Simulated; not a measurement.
**Ge2Sb2Te5: Ga on a Sb site**

What does Ga on a Sb site do to the electrons of Ge2Sb2Te5? The defect is relaxed in a supercell and its densities are compared with the perfect crystal's.

Method: DFT PBE, scalar-relativistic, plane waves, PAW.

### 1 The starting structure

It takes space group P-3m1 (No. 164, trigonal). Conventional cell: a = 4.294 Å, b = 4.294 Å, c = 17.101 Å, α = 90.00°, β = 90.00°, γ = 120.00°. Around Ge (site symmetry 3m) lie 6 Te at 3.00 to 3.04 Å. Around Sb (site symmetry 3m) lie 6 Te at 3.01 to 3.20 Å. Te (site symmetry -3m) has 6 Ge at 3.04 Å as nearest neighbours. Around Te (site symmetry 3m) lie 3 Ge at 3.00 Å and 3 Sb at 3.20 Å. Te (site symmetry 3m) is surrounded by 3 Sb at 3.01 Å.

Structure file:

```
Ge Sb Te
1.0
     8.58813    0.00000    0.00000
    -4.29406    7.43754    0.00000
     0.00000    0.00000   17.10135
Ge Sb Te
8 8 20
Direct
  0.16667 0.33333 0.89711
  0.16667 0.83333 0.89711
  0.66667 0.33333 0.89711
  0.66667 0.83333 0.89711
  0.33333 0.16667 0.10290
  0.33333 0.66667 0.10290
  0.83333 0.16667 0.10290
  0.83333 0.66667 0.10290
  0.00000 0.00000 0.67993
  0.00000 0.50000 0.67993
  0.50000 0.00000 0.67993
  0.50000 0.50000 0.67993
  0.00000 0.00000 0.32007
  0.00000 0.50000 0.32007
  0.50000 0.00000 0.32007
  0.50000 0.50000 0.32007
  0.00000 0.00000 0.00000
  0.00000 0.50000 0.00000
  0.50000 0.00000 0.00000
  0.50000 0.50000 0.00000
  0.33333 0.16667 0.79846
  0.33333 0.66667 0.79846
  0.83333 0.16667 0.79846
  0.83333 0.66667 0.79846
  0.16667 0.33333 0.20154
  0.16667 0.83333 0.20154
  0.66667 0.33333 0.20154
  0.66667 0.83333 0.20154
  0.16667 0.33333 0.58011
  0.16667 0.83333 0.58011
  0.66667 0.33333 0.58011
  0.66667 0.83333 0.58011
  0.33333 0.16667 0.41989
  0.33333 0.66667 0.41989
  0.83333 0.16667 0.41989
  0.83333 0.66667 0.41989
```

The runs take a perfect supercell of 36 atoms; the defect goes to fractional position (0.000, 0.000, 0.680).

### 2 The perfect supercell

Input file input.yaml:

```yaml
crystal:
  lattice:
    - [8.588129, 0.0, 0.0]
    - [-4.294064, 7.437538, 0.0]
    - [0.0, 0.0, 17.101346]
  atoms:
    - { symbol: Ge, position: [0.166667, 0.333333, 0.897105] }
    - { symbol: Ge, position: [0.166667, 0.833333, 0.897105] }
    - { symbol: Ge, position: [0.666667, 0.333333, 0.897105] }
    - { symbol: Ge, position: [0.666667, 0.833333, 0.897105] }
    - { symbol: Ge, position: [0.333333, 0.166667, 0.102895] }
    - { symbol: Ge, position: [0.333333, 0.666667, 0.102895] }
    - { symbol: Ge, position: [0.833333, 0.166667, 0.102895] }
    - { symbol: Ge, position: [0.833333, 0.666667, 0.102895] }
    - { symbol: Sb, position: [0.0, 0.0, 0.679932] }
    - { symbol: Sb, position: [0.0, 0.5, 0.679932] }
    - { symbol: Sb, position: [0.5, 0.0, 0.679932] }
    - { symbol: Sb, position: [0.5, 0.5, 0.679932] }
    - { symbol: Sb, position: [0.0, 0.0, 0.320068] }
    - { symbol: Sb, position: [0.0, 0.5, 0.320068] }
    - { symbol: Sb, position: [0.5, 0.0, 0.320068] }
    - { symbol: Sb, position: [0.5, 0.5, 0.320068] }
    - { symbol: Te, position: [0.0, 0.0, 0.0] }
    - { symbol: Te, position: [0.0, 0.5, 0.0] }
    - { symbol: Te, position: [0.5, 0.0, 0.0] }
    - { symbol: Te, position: [0.5, 0.5, 0.0] }
    - { symbol: Te, position: [0.333333, 0.166667, 0.798458] }
    - { symbol: Te, position: [0.333333, 0.666667, 0.798458] }
    - { symbol: Te, position: [0.833333, 0.166667, 0.798458] }
    - { symbol: Te, position: [0.833333, 0.666667, 0.798458] }
    - { symbol: Te, position: [0.166667, 0.333333, 0.201542] }
    - { symbol: Te, position: [0.166667, 0.833333, 0.201542] }
    - { symbol: Te, position: [0.666667, 0.333333, 0.201542] }
    - { symbol: Te, position: [0.666667, 0.833333, 0.201542] }
    - { symbol: Te, position: [0.166667, 0.333333, 0.580108] }
    - { symbol: Te, position: [0.166667, 0.833333, 0.580108] }
    - { symbol: Te, position: [0.666667, 0.333333, 0.580108] }
    - { symbol: Te, position: [0.666667, 0.833333, 0.580108] }
    - { symbol: Te, position: [0.333333, 0.166667, 0.419892] }
    - { symbol: Te, position: [0.333333, 0.666667, 0.419892] }
    - { symbol: Te, position: [0.833333, 0.166667, 0.419892] }
    - { symbol: Te, position: [0.833333, 0.666667, 0.419892] }
basis:
  ecutwfc: 420
  fft_grid_basis: typed
kpoints:
  mp_grid: { grid: [3, 3, 1] }
hamiltonian:
  xc: pbe
  pseudopotentials: { kind: paw }
scf:
  occupations: { method: gaussian, width: 0.05 }
output:
  forces: true
  stress: false
  eigenvalues: true
  bader: false
  write_density: true
  volumetric_format: npy
```

Started as:

```
$ dft run input.yaml --threads 8 --pin off --max-ram 16384MiB --backend cpu --events-out ev --progress --plain --runs-dir out
```

Standard output, cut to the lines that bear on the results:

```text
Warning: the atoms were moved onto the symmetric positions of the space group found under crystal.symmetry.tolerance 1.0e-5 (fractional; no operation is sought that the atoms, as they stand in a round, miss by more than twice it, and no atom is moved by as much as it), and the run uses [...]
Warning: RAYON_NUM_THREADS=8 ignored (pool sized by the plan → 8); use --threads N
[...]
Pseudopotentials: kind: paw
Pseudopotential: Ge, paw, valence charge 14, recommended cutoff 420 eV (normal), Ge.paw
Pseudopotential: Sb, paw, valence charge 15, recommended cutoff 420 eV (normal), Sb.paw
Pseudopotential: Te, paw, valence charge 16, recommended cutoff 420 eV (normal), Te.paw
Functional definition: PBE
[...]
Crystal: 36 atoms, lattice volume = 1092.341 Å³
[...]
SCF iter   9: F=-225838.792209 eV  HF=-225838.792209 eV  |F-HF|=7.95e-9  |Δ(HF+E_count)|=   8.32e-8  Δρ=1.22e-6  dr2=1.92e-8  ethr=1.81e-11  ⟨swp⟩=11.3  Hψ=4396  notcnv=0
[...]
SCF converged after 9 iterations
Free energy (F): -225838.792209 eV
[...]
E sigma→0 (E₀):  -225838.792207 eV
Entropy (-TS):   -0.000004 eV (-0.000 meV/atom)
Fermi energy:    9.327454 eV
[...]
--- Forces (eV/Å), atoms counted from 1 ---
  atom   1  Ge     0.00000000     0.00000000     0.05713925
  atom   2  Ge     0.00000000     0.00000000     0.05713925
  atom   3  Ge     0.00000000     0.00000000     0.05713925
  atom   4  Ge     0.00000000     0.00000000     0.05713925
  atom   5  Ge    -0.00000000    -0.00000000    -0.05713925
  atom   6  Ge    -0.00000000    -0.00000000    -0.05713925
  atom   7  Ge    -0.00000000    -0.00000000    -0.05713925
  atom   8  Ge    -0.00000000    -0.00000000    -0.05713925
[...]
--- Band table (eV) ---
[...]
```

Run time: 13 s. Hardware: 8 threads of Arm Neoverse V2, shared host; peak memory 4.7 GiB.

### 3 Relaxing the defect cell

Atoms within 3.2 Å of the site are nudged at random by about 0.03 Å and given small starting moments, so that symmetry and spin can break.

input.yaml: that of step 2 with these lines changed.

```diff
@@ -14,3 +14,3 @@
     - { symbol: Ge, position: [0.833333, 0.666667, 0.102895] }
-    - { symbol: Sb, position: [0.0, 0.0, 0.679932] }
+    - { symbol: Ga, position: [-0.0003775901, -0.0049208513, 0.679278572], spin: 0.5 }
     - { symbol: Sb, position: [0.0, 0.5, 0.679932] }
@@ -34,6 +34,6 @@
     - { symbol: Te, position: [0.666667, 0.833333, 0.201542] }
-    - { symbol: Te, position: [0.166667, 0.333333, 0.580108] }
-    - { symbol: Te, position: [0.166667, 0.833333, 0.580108] }
+    - { symbol: Te, position: [0.1663475081, 0.3286715988, 0.5801514848], spin: 0.5 }
+    - { symbol: Te, position: [0.1667271319, 0.8336868588, 0.5791624407], spin: 0.5 }
     - { symbol: Te, position: [0.666667, 0.333333, 0.580108] }
-    - { symbol: Te, position: [0.666667, 0.833333, 0.580108] }
+    - { symbol: Te, position: [0.6661357368, 0.8252557026, 0.5771371152], spin: 0.5 }
     - { symbol: Te, position: [0.333333, 0.166667, 0.419892] }
@@ -42,2 +42,4 @@
     - { symbol: Te, position: [0.833333, 0.666667, 0.419892] }
+magnetization:
+  spin_polarized: true
 basis:
@@ -55,5 +57,10 @@
   stress: false
-  eigenvalues: true
+  eigenvalues: false
   bader: false
-  write_density: true
+  write_density: false
   volumetric_format: npy
+  populations: true
+relax:
+  adjacent_minimum: "off"
+  max_steps: 30
+  f_tol: 0.05
```

Started as:

```
$ dft run input.yaml --threads 8 --pin off --max-ram 16384MiB --backend cpu --events-out ev --progress --plain --runs-dir out
```

Standard output, cut to the lines that bear on the results:

```text
settings of this run that can trade accuracy for cost: output.eigenvalues: false. Do not mix this run's numbers with those of runs without the same settings; the input reference describes each key
Warning: RAYON_NUM_THREADS=8 ignored (pool sized by the plan → 8); use --threads N
[...]
[... 2 set-up lines as earlier in the session ...]
Pseudopotential: Ga, paw, valence charge 13, recommended cutoff 420 eV (normal), Ga.paw
[... 1 set-up line as earlier in the session ...]
[...]
WARN: the starting moments were not kept: the SCF closed with an absolute magnetisation of 1.3e-3 μB, where they sum to 2 μB in size (4 sites). That is at most 0.1 of that sum. Measured as dr2_m measures the in/out step, that magnetisation stands 1.6e-8 eV from none, at or under the [...]
    23     Te     15.9480     0.0000
    24     Te     16.0363     0.0000
    25     Te     16.0361     0.0000
    26     Te     16.0262     0.0000
    27     Te     16.0363     0.0000
    28     Te     15.9924    -0.0000
    29     Te     15.9929    -0.0000
    30     Te     16.0479     0.0000
    31     Te     15.9925    -0.0000
    32     Te     16.0895     0.0000
    33     Te     16.0637     0.0000
    34     Te     16.0891     0.0000
    35     Te     16.0895     0.0000
  spilling = 0.002259 (of n_electrons = 550.000000)
settings of this run that can trade accuracy for cost: output.eigenvalues: false. Do not mix this run's numbers with those of runs without the same settings; the input reference describes each key
```

Run time: 8.6 min. Hardware: 8 threads of Arm Neoverse V2, shared host; peak memory 12 GiB.

```
step  energy from step 1 (eV)  largest force component (eV/Å)
   1                    0.000                           0.535
   2                   -0.130                           0.242
   3                   -0.179                           0.092
   4                   -0.186                           0.074
   5                   -0.188                           0.063
   6                   -0.192                           0.049
   7                   -0.192                           0.049
```

[end of part 1 of 3]
